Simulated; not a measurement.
# SiH₂Br (doublet): one geometry, many settings at distance Br1–H2 along a hydrogen transfer = 1.883 Å

What do other methods and options give for SiH₂Br (doublet) at this geometry, and how long do they take?

Method: the settings change from run to run; program: unnamed code, Gaussian basis.

10 further runs of the same task are left out: 8 that didn't finish, 2 set aside as unsound or not needed.

### 1 The system

The geometry derives from fragments relaxed apart (PBE0/def2-TZVP) and kept rigid, so it is no stationary point. A hydrogen atom is moved between rigid fragments. No spin-orbit coupling is included. The filled d shell of Br may be among the frozen orbitals whatever the setting's name suggests; the logs give the count.

4 atoms, charge 0, spin multiplicity 2.

Atoms are counted from 1 here; the program's logs count them from 0.

Bond lengths: Si3–H4 1.532 Å.

### 2 CCSD/cc-pVDZ

The input, in.yaml:

```yaml
crystal:
  periodic: [false, false, false]
  atoms:
    - {symbol: Br, position_ang: [-2.404859, 0.369878, 0.000000]}
    - {symbol: H, position_ang: [-0.521859, 0.369878, 0.000000]}
    - {symbol: Si, position_ang: [1.265141, 0.369878, 0.000000]}
    - {symbol: H, position_ang: [1.661576, -1.109635, 0.000000]}
basis:
  gaussian: {orbitals: cc-pVDZ}
magnetization: {spin_polarized: false, initial_magnetization: 1}
hamiltonian: {xc: {name: B3LYP}}
correlation: {method: ccsd, electrons: outside_noble_gas, diis_vectors: 1}
scf: {omitted_lower_state_checks: [cluster_reference]}
```

On the command line:

```
> dft run in.yaml --threads 1 --pin off --events-out ev --progress --plain --max-ram 2393MiB
```

The program printed (excerpt; [...] marks lines left out):

```text
Functional definition: B3LYP
  name "B3LYP"
  cite "Stephens, Devlin, Chabalowski & Frisch, J. Phys. Chem. 98, 11623 (1994) doi:10.1021/j100096a001"
  cite "Becke, Phys. Rev. A 38, 3098 (1988) doi:10.1103/PhysRevA.38.3098"
  cite "Lee, Yang & Parr, Phys. Rev. B 37, 785 (1988) doi:10.1103/PhysRevB.37.785"
  cite "Vosko, Wilk & Nusair, Can. J. Phys. 58, 1200 (1980) doi:10.1139/p80-159"
[...]
592 factors; integrals over basis functions are off by at most 1.7e-3 eV
[...]
mean field -77954.06591095 eV, -2864.7590830636 hartree, gradient 6.1e-6 eV, S^2 0.750000; 4 other end points of the search recorded, 0 dependent functions left out
19 core orbitals not correlated: weight in the atoms' cores, before any rotation towards them, 1.000 or more for the frozen orbitals, at most 0.000 for the correlated occupied ones
reference -77888.47487398 eV, -2862.3486569142 hartree; 7, 6 occupied and 29, 30 virtual orbitals, 592 factors
second order -5.76692116 eV of doubles, -0.30555134 eV of singles
cycle   1  -6.61973064 eV  change   -5.5e-1 eV  update   7.5e-2
[...]
cycle  29  -6.91100599 eV  change    5.3e-7 eV  update   1.6e-5
Total energy: -77895.38587997 eV, -2862.6026317000 hartree
Checks for a lower state left out: cluster_reference
```

Run time: 6.5 s. Hardware: 1 thread of Arm Neoverse V1, shared host.

From the report: correlation -6.9110 eV; T1 0.026; largest double amplitude 0.07. The orbitals are Kohn-Sham ones, so correlation energy and T1 don't compare with those on Hartree-Fock orbitals.

### 3 CASSCF(1,3)/cc-pVDZ

in.yaml, as its differences from that of step 2:

```diff
@@ -10,4 +10,3 @@
 magnetization: {spin_polarized: false, initial_magnetization: 1}
-hamiltonian: {xc: {name: B3LYP}}
-correlation: {method: ccsd, electrons: outside_noble_gas, diis_vectors: 1}
-scf: {omitted_lower_state_checks: [cluster_reference]}
+correlation: {active_space: {window: {electrons: 1, orbitals: 3}}}
+scf: {lower_state_search: off}
```

Same command.

The program printed:

```text
Functional definition: HF
  name "HF"
  cite "Fock, Z. Phys. 61, 126 (1930) doi:10.1007/BF01340294"
  parent pbe
  exchange = exact_x
  correlation = 0
these checks for a lower state are left out or cut short: stability, starts, cluster_reference, orbital_swaps, neighbouring_geometries, increment
592 factors; integrals over basis functions are off by at most 1.7e-3 eV
mean field evaluation 1: about -77887.2131 eV, gradient 1.5e1 eV
mean field evaluation 2: about -77887.2142 eV, gradient 1.5e1 eV
mean field evaluation 4: about -77888.7932 eV, gradient 1.7e0 eV
mean field evaluation 8: about -77888.8671 eV, gradient 2.8e-1 eV
mean field -77888.87580550 eV, -2862.3633908760 hartree, gradient 4.9e-6 eV, S^2 0.750000; 0 other end points of the search recorded, 0 dependent functions left out
reference -77888.87580550 eV, -2862.3633908760 hartree; 26, 25 occupied and 29, 30 virtual orbitals, 592 factors
state -77888.87580550 eV, -2862.3633908760 hartree
Total energy: -77888.87580550 eV, -2862.3633908760 hartree
Checks for a lower state left out: stability, starts, cluster_reference, orbital_swaps, neighbouring_geometries, increment
```

It took 0.96 s on 1 thread of Arm Neoverse V1, shared host.

From the report: 3 determinants; active occupations 1.00, 0.00, 0.00. With so small a space the active step adds no correlation: the energy is the mean field's.

### 4 MP2 on ROHF/cc-pVDZ

in.yaml, as its differences from that of step 3:

```diff
@@ -10,3 +10,2 @@
 magnetization: {spin_polarized: false, initial_magnetization: 1}
-correlation: {active_space: {window: {electrons: 1, orbitals: 3}}}
-scf: {lower_state_search: off}
+correlation: {method: mp2, electrons: valence}
```

Launched as before.

The program printed (excerpt; [...] marks lines left out):

```text
Functional definition: HF
  name "HF"
  cite "Fock, Z. Phys. 61, 126 (1930) doi:10.1007/BF01340294"
  parent pbe
[...]
592 factors; integrals over basis functions are off by at most 1.7e-3 eV
[...]
mean field -77888.87580550 eV, -2862.3633908760 hartree, gradient 4.9e-6 eV, S^2 0.750000; 10 other end points of the search recorded, 0 dependent functions left out
[...]
14 core orbitals not correlated: weight in the atoms' cores, before any rotation towards them, 1.000 or more for the frozen orbitals, at most 0.000 for the correlated occupied ones
reference -77888.87580550 eV, -2862.3633908760 hartree; 12, 11 occupied and 29, 30 virtual orbitals, 592 factors
second order -5.87840238 eV of doubles, -0.11772914 eV of singles
Total energy: -77894.87193702 eV, -2862.5837446450 hartree
```

Wall time 7.5 s (1 thread of Arm Neoverse V1, shared host).

### 5 CCSD on ROHF/cc-pVDZ

in.yaml, as its differences from that of step 4:

```diff
@@ -10,2 +10,4 @@
 magnetization: {spin_polarized: false, initial_magnetization: 1}
-correlation: {method: mp2, electrons: valence}
+correlation: {method: ccsd, electrons: valence}
+scf: {lower_state_search: light}
+output: {forces: true}
```

Same command.

The program printed (excerpt; [...] marks lines left out):

```text
Functional definition: HF
  name "HF"
  cite "Fock, Z. Phys. 61, 126 (1930) doi:10.1007/BF01340294"
  parent pbe
[...]
592 factors; integrals over basis functions are off by at most 1.7e-3 eV
[...]
mean field -77888.87580550 eV, -2862.3633908760 hartree, gradient 4.9e-6 eV, S^2 0.750000; 12 other end points of the search recorded, 0 dependent functions left out
[...]
determinant -77888.87580550 eV, -2862.3633908760 hartree, with singles and doubles -77895.87093750 eV, -2862.6204572354 hartree
determinant -77887.88119109 eV, -2862.3268394706 hartree, with singles and doubles -77895.13898134 eV, -2862.5935583428 hartree
determinant -77887.55746730 eV, -2862.3149428407 hartree, with singles and doubles -77894.28971068 eV, -2862.5623482215 hartree
determinant -77887.53350876 eV, -2862.3140623806 hartree, with singles and doubles -77894.26552125 eV, -2862.5614592766 hartree
[...]
14 core orbitals not correlated: weight in the atoms' cores, before any rotation towards them, 1.000 or more for the frozen orbitals, at most 0.000 for the correlated occupied ones
reference -77888.87580550 eV, -2862.3633908760 hartree; 12, 11 occupied and 29, 30 virtual orbitals, 592 factors
second order -5.87840238 eV of doubles, -0.11772914 eV of singles
cycle   1  -6.99403845 eV  change    1.1e-3 eV  update   2.4e-3
[...]
cycle  14  -6.99451911 eV  change    7.7e-9 eV  update   4.9e-7
[...]
Total energy: -77895.87032461 eV, -2862.6204347123 hartree
Atom 0 at    -2.404859     0.369878     0.000000 Å, force     1.017243    -0.034791    -0.000000 eV/Å
Atom 1 at    -0.521859     0.369878     0.000000 Å, force    -0.210433    -0.222869     0.000000 eV/Å
Atom 2 at     1.265141     0.369878     0.000000 Å, force    -0.462529     0.299476    -0.000000 eV/Å
Atom 3 at     1.661576    -1.109635     0.000000 Å, force    -0.344282    -0.041816    -0.000000 eV/Å
Dipole moment:     0.784164    -0.058705     0.000000 e Å
```

Wall time 27 s (1 thread of Arm Neoverse V1, shared host).

From the report: correlation -6.9945 eV; T1 0.022; largest double amplitude 0.07.

### 6 All runs side by side

Where basis and cores are those of an earlier UCCSDT(Q)/cc-pVDZ run (-77895.7504 eV), and the state is the same kind, the miss against it is given.

| level | correlated | functions | energy (eV) | from UCCSDT(Q) (meV) | time |
| --- | --- | --- | --- | --- | --- |
| CCSD/cc-pVDZ (on B3LYP orbitals) | outside noble gas | 55 | -77895.3859 | 364.6 | 6.5 s |
| CASSCF(1,3)/cc-pVDZ |  | 55 | -77888.8758 | 6874.6 | 0.96 s |
| MP2 on ROHF/cc-pVDZ | valence | 55 | -77894.8719 |  | 7.5 s |
| CCSD on ROHF/cc-pVDZ | valence | 55 | -77895.8703 |  | 27 s |

### 7 Outcome

| quantity | value |
| --- | --- |
| runs | 4 |
| quickest | CASSCF(1,3)/cc-pVDZ, 0.96 s |
| slowest | CCSD on ROHF/cc-pVDZ, 27 s |

What this shows: Total energies in different bases, with other cores or another treatment of relativity can't be set against each other. CCSD on ROHF/cc-pVDZ took 28 times as long as CASSCF(1,3)/cc-pVDZ; the jobs differ in more than the method. Hartree-Fock, CASSCF and CASCI lack dynamic correlation by design. Cores frozen from Kohn-Sham orbitals shift the total energy.
